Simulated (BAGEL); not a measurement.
# HF/3-21G (density fitting with cc-pvqz-jkfit) run of C3H9As (trimethylarsine)

Aim: the vertical ionisation energy of C3H9As (trimethylarsine) at HF/3-21G (density fitting with cc-pvqz-jkfit), from 2 runs. 

Program for the calculation: BAGEL 1.2.2.

5 further runs of the same task are left out: 3 that didn't finish, 2 set aside as unsound or not needed. Runs told in other sessions of the task aren't counted.

**The experiment to reproduce.**

From NIST CCCBDB, for the gas: dipole moment 0.86 D.

The results are compared with them further down.

**1. The system as given**

C3H9As: 13 atoms, total charge 0, spin state singlet. As SMILES, `C[As](C)C`. Geometry: relaxed at PBE0-D4/def2-TZVP.

Bond lengths: C1–As2 1.965 Å, As2–C3 1.965 Å, As2–C4 1.965 Å, C1–H5 1.091 Å, C1–H6 1.092 Å, C1–H7 1.091 Å, C3–H8 1.092 Å, C3–H9 1.091 Å, C3–H10 1.091 Å, C4–H11 1.091 Å, C4–H12 1.091 Å, C4–H13 1.092 Å. Some angles: C1–As2–C3 97.0°, C1–As2–C4 97.0°, C3–As2–C4 97.0°, As2–C1–H5 109.3°, As2–C1–H6 111.2°, As2–C1–H7 109.3°, As2–C3–H8 111.2°, As2–C3–H9 109.3°, As2–C3–H10 109.3°, As2–C4–H11 109.3°.

**2. The energy at HF/3-21G (density fitting with cc-pvqz-jkfit)**

The input, hf.json:

```json
{ "bagel" : [

{
  "title" : "molecule",
  "basis" : "3-21g",
  "df_basis" : "cc-pvqz-jkfit",
  "angstrom" : true,
  "geometry" : [
    { "atom" : "C", "xyz" : [      -0.578820,       1.430200,      -0.712790 ] },
    { "atom" : "As", "xyz" : [       0.598620,      -0.138390,      -0.831370 ] },
    { "atom" : "C", "xyz" : [       1.408560,       0.036190,       0.950320 ] },
    { "atom" : "C", "xyz" : [      -0.748800,      -1.485090,      -0.349960 ] },
    { "atom" : "H", "xyz" : [       0.022340,       2.338700,      -0.772010 ] },
    { "atom" : "H", "xyz" : [      -1.142220,       1.430610,       0.222580 ] },
    { "atom" : "H", "xyz" : [      -1.274840,       1.424070,      -1.552920 ] },
    { "atom" : "H", "xyz" : [       0.645290,       0.175720,       1.718620 ] },
    { "atom" : "H", "xyz" : [       1.985860,      -0.862000,       1.174550 ] },
    { "atom" : "H", "xyz" : [       2.087030,       0.890550,       0.956780 ] },
    { "atom" : "H", "xyz" : [      -0.256340,      -2.442970,      -0.176020 ] },
    { "atom" : "H", "xyz" : [      -1.450900,      -1.605410,      -1.176320 ] },
    { "atom" : "H", "xyz" : [      -1.295780,      -1.192150,       0.548560 ] }
  ]
},

{ "title" : "hf" },

{ "title" : "print", "file" : "orbitals.molden", "orbitals" : true }

]}
```

The run is started by

```console
BAGEL_NUM_THREADS=1 BAGEL hf.json > hf.out
```

What it wrote:

```text
* using 1 threads per process

  ===============================================================
  ===============================================================

  *** Geometry ***

  { "atom" : "C", "xyz" : [     -1.093811,      2.702686,     -1.346978 ] },
  { "atom" : "As", "xyz" : [      1.131228,     -0.261519,     -1.571062 ] },
  { "atom" : "C", "xyz" : [      2.661793,      0.068389,      1.795845 ] },
  { "atom" : "C", "xyz" : [     -1.415027,     -2.806413,     -0.661329 ] },
  { "atom" : "H", "xyz" : [      0.042216,      4.419502,     -1.458887 ] },
  { "atom" : "H", "xyz" : [     -2.158483,      2.703461,      0.420615 ] },
  { "atom" : "H", "xyz" : [     -2.409098,      2.691102,     -2.934593 ] },
  { "atom" : "H", "xyz" : [      1.219421,      0.332063,      3.247721 ] },
  { "atom" : "H", "xyz" : [      3.752732,     -1.628944,      2.219578 ] },
  { "atom" : "H", "xyz" : [      3.943915,      1.682896,      1.808052 ] },
  { "atom" : "H", "xyz" : [     -0.484412,     -4.616544,     -0.332630 ] },
  { "atom" : "H", "xyz" : [     -2.741804,     -3.033785,     -2.222923 ] },
  { "atom" : "H", "xyz" : [     -2.448669,     -2.252837,      1.036628 ] },

  Number of auxiliary basis functions:      995

  Since a DF basis is specified, we compute 2- and 3-index integrals:
    o Being stored without compression. Storage requirement is 0.036 GB

  Number of basis functions:       67
  Number of electrons      :       60

    * METHOD: MOLECULE                             1.05

  *** RHF ***

  === Nuclear Repulsion ===
   290.9523806721

      * DIIS with orbital gradients will be used.

  === RHF iteration (3-21g) ===
      0      -2341.55449498          0.01468894           0.21
      1      -2341.62785246          0.00482400           0.20
      2      -2341.63751561          0.00113062           0.21
      3      -2341.63819891          0.00009141           0.21
      4      -2341.63821493          0.00001462           0.22
      5      -2341.63821535          0.00000435           0.22
      6      -2341.63821537          0.00000072           0.21
      7      -2341.63821538          0.00000014           0.20
      8      -2341.63821538          0.00000002           0.20
      9      -2341.63821538          0.00000000           0.20
    * SCF iteration converged.

    * Permanent dipole moment:
           (    0.197483,    -0.045644,    -0.274240) a.u.

    * METHOD: HF                                   2.42

    * METHOD: PRINT                                0.01

  ===============================================================
```

Wall time 3.9 s (1 thread of Arm Neoverse V2, shared host); peak memory 0.19 GiB.

**3. The doublet cation**

The input, hf.json:

```json
{ "bagel": [

{
  "title": "molecule",
  "basis": "3-21g",
  "df_basis": "cc-pvqz-jkfit",
  "angstrom": true,
  "geometry": [
    { "atom": "C", "xyz": [   -0.578820,    1.430200,   -0.712790 ] },
    { "atom": "As", "xyz": [    0.598620,   -0.138390,   -0.831370 ] },
    { "atom": "C", "xyz": [    1.408560,    0.036190,    0.950320 ] },
    { "atom": "C", "xyz": [   -0.748800,   -1.485090,   -0.349960 ] },
    { "atom": "H", "xyz": [    0.022340,    2.338700,   -0.772010 ] },
    { "atom": "H", "xyz": [   -1.142220,    1.430610,    0.222580 ] },
    { "atom": "H", "xyz": [   -1.274840,    1.424070,   -1.552920 ] },
    { "atom": "H", "xyz": [    0.645290,    0.175720,    1.718620 ] },
    { "atom": "H", "xyz": [    1.985860,   -0.862000,    1.174550 ] },
    { "atom": "H", "xyz": [    2.087030,    0.890550,    0.956780 ] },
    { "atom": "H", "xyz": [   -0.256340,   -2.442970,   -0.176020 ] },
    { "atom": "H", "xyz": [   -1.450900,   -1.605410,   -1.176320 ] },
    { "atom": "H", "xyz": [   -1.295780,   -1.192150,    0.548560 ] }
  ]
},
{
  "title": "uhf",
  "charge": 1,
  "nopen": 1
},
{
  "title": "print",
  "file": "orbitals.molden",
  "orbitals": true
}

]}
```

The run is started by

```console
BAGEL_NUM_THREADS=1 BAGEL hf.json > hf.out
```

What it wrote:

```text
* using 1 threads per process

  ===============================================================
  ===============================================================

  *** Geometry ***

  { "atom" : "C", "xyz" : [     -1.093811,      2.702686,     -1.346978 ] },
  { "atom" : "As", "xyz" : [      1.131228,     -0.261519,     -1.571062 ] },
  { "atom" : "C", "xyz" : [      2.661793,      0.068389,      1.795845 ] },
  { "atom" : "C", "xyz" : [     -1.415027,     -2.806413,     -0.661329 ] },
  { "atom" : "H", "xyz" : [      0.042216,      4.419502,     -1.458887 ] },
  { "atom" : "H", "xyz" : [     -2.158483,      2.703461,      0.420615 ] },
  { "atom" : "H", "xyz" : [     -2.409098,      2.691102,     -2.934593 ] },
  { "atom" : "H", "xyz" : [      1.219421,      0.332063,      3.247721 ] },
  { "atom" : "H", "xyz" : [      3.752732,     -1.628944,      2.219578 ] },
  { "atom" : "H", "xyz" : [      3.943915,      1.682896,      1.808052 ] },
  { "atom" : "H", "xyz" : [     -0.484412,     -4.616544,     -0.332630 ] },
  { "atom" : "H", "xyz" : [     -2.741804,     -3.033785,     -2.222923 ] },
  { "atom" : "H", "xyz" : [     -2.448669,     -2.252837,      1.036628 ] },

  Number of auxiliary basis functions:      995

  Since a DF basis is specified, we compute 2- and 3-index integrals:
    o Being stored without compression. Storage requirement is 0.036 GB

  Number of basis functions:       67
  Number of electrons      :       60

    * METHOD: MOLECULE                             1.05

  *** Open-shell HF ***

  === Nuclear Repulsion ===
   290.9523806721

      * DIIS with orbital gradients will be used.

  === UHF iteration (3-21g) ===
      0      -2341.23723266          0.02781791           0.44
      1      -2341.33982255          0.00976761           0.40
      2      -2341.35122315          0.00441633           0.41
      3      -2341.35339539          0.00090122           0.42
      4      -2341.35370489          0.00024633           0.44
      5      -2341.35374860          0.00008174           0.44
      6      -2341.35376134          0.00002379           0.42
      7      -2341.35376501          0.00001430           0.43
      8      -2341.35376764          0.00000519           0.44
      9      -2341.35376802          0.00000110           0.44
     10      -2341.35376803          0.00000047           0.42
     11      -2341.35376803          0.00000019           0.42
     12      -2341.35376803          0.00000008           0.44
     13      -2341.35376803          0.00000002           0.45
     14      -2341.35376803          0.00000001           0.44
    * SCF iteration converged.

    * S^2 (UHF) is 0.7522

    * Permanent dipole moment:
           (   -0.053544,     0.012388,     0.074384) a.u.

    * METHOD: UHF                                  6.81

    * METHOD: PRINT                                0.01

  ===============================================================
```

Run time: 8.1 s. Hardware: 1 thread of Arm Neoverse V2, shared host; peak memory 0.19 GiB.

**4. Results**

Level: HF/3-21G (density fitting with cc-pvqz-jkfit).

| quantity | value |
| --- | --- |
| singlet C3H9As: total energy | -2341.63822 Eh |
| singlet C3H9As: dipole moment | 0.87 D |
| singlet C3H9As: HOMO energy | -8.78 eV |
| singlet C3H9As: LUMO energy | 5.35 eV |
| singlet C3H9As: HOMO–LUMO gap | 14.13 eV |
| doublet cation: total energy | -2341.35377 Eh |
| doublet cation: ⟨S²⟩ | 0.752 |
| vertical ionisation energy (to the doublet cation) | 7.740 eV |

In words: The vertical ionisation energy comes to 7.74 eV (178 kcal/mol). −ε(HOMO) before ionisation, 8.78 eV, is 1.04 eV above this ionisation energy. At HF/3-21G: Experiment gives 0.86 D for the dipole moment (NIST CCCBDB), so the computed value is within 0.01 D.
